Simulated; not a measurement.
CS2:

```
S C
1.0
     3.64579   -2.99431    0.00000
     3.64579    2.99431    0.00000
     0.00000    0.00000    9.85126
S C
4 2
Direct
  0.18152 0.81848 0.88687
  0.31848 0.68152 0.38687
  0.68152 0.31848 0.61313
  0.81848 0.18152 0.11313
  0.50000 0.50000 0.50000
  0.00000 0.00000 0.00000
```

The cell comes from a database or a generator and needn't be the stable form of this composition.

```yaml
Program: an electronic-structure code
Task: relaxation of cell and atoms
Functional: PBEsol
Dispersion: D4
Potentials_or_basis: built-in PAW
Cutoff: "420 eV (not typed: the program's choice for these potentials)"
k_mesh: 6 × 6 × 3
Occupations: fermi-dirac, width 0.05 eV
Spin: no spin polarisation
```

At the start: volume 35.85 Å³/atom.

How do energy, volume and symmetry change on relaxing?

It ends after 16 steps and the volume is 23.46 Å³/atom (-34.6 %); space group Cmce (No. 64, to 0.05 Å).

The path:
```tsv
step	energy change (eV)	largest force (eV/Å)	volume (Å³)
1	0.0000	0.0908	215.09
2	-0.0490	0.0838	202.25
3	-0.1532	0.2828	175.36
4	-0.2328	0.0584	153.20
5	-0.2468	0.1637	136.54
6	-0.2533	0.1266	142.82
7	-0.2553	0.0275	142.26
8	-0.2559	0.0192	142.30
9	-0.2572	0.0052	141.86
10	-0.2579	0.0885	141.35
11	-0.2580	0.0016	141.83
12	-0.2581	0.0009	141.85
13	-0.2582	0.0069	141.83
14	-0.2512	0.0078	141.83
15	-0.2520	0.0054	140.73
16	-0.2516	0.0053	140.73
```

Final structure:
```yaml
crystal:
  lattice:
    - [2.93471, -2.63626, 0.00000]
    - [2.93471, 2.63626, 0.00000]
    - [0.00000, 0.00000, 9.09511]
  atoms:
    - { symbol: S, position: [0.19495, 0.80505, 0.87116] }
    - { symbol: S, position: [0.30505, 0.69495, 0.37116] }
    - { symbol: S, position: [0.69495, 0.30505, 0.62884] }
    - { symbol: S, position: [0.80505, 0.19495, 0.12884] }
    - { symbol: C, position: [0.50000, 0.50000, 0.50000] }
    - { symbol: C, position: [0.00000, 0.00000, 0.00000] }
```

Caveat: the volume moved by over 15 %; the plane-wave basis is chosen anew once the cell has moved, so the energies of steps on either side of that aren't comparable; the PAW data sets come from PBE, with cores solved anew for the run's functional, which leaves a small shift of forces and pressure.

Timing: a run of the PBEsol+D4 cell relaxation behind this (6 atoms in its input) took 2.2 min of wall time on one thread of Intel Xeon at 2.3 GHz, with a peak memory of 0.5 GiB. Command: `dft run input.yaml --threads 1 --pin off --max-ram 3584MiB --backend cpu --events-out ev --progress --plain --runs-dir out`. The host was shared, and the program was a development build.
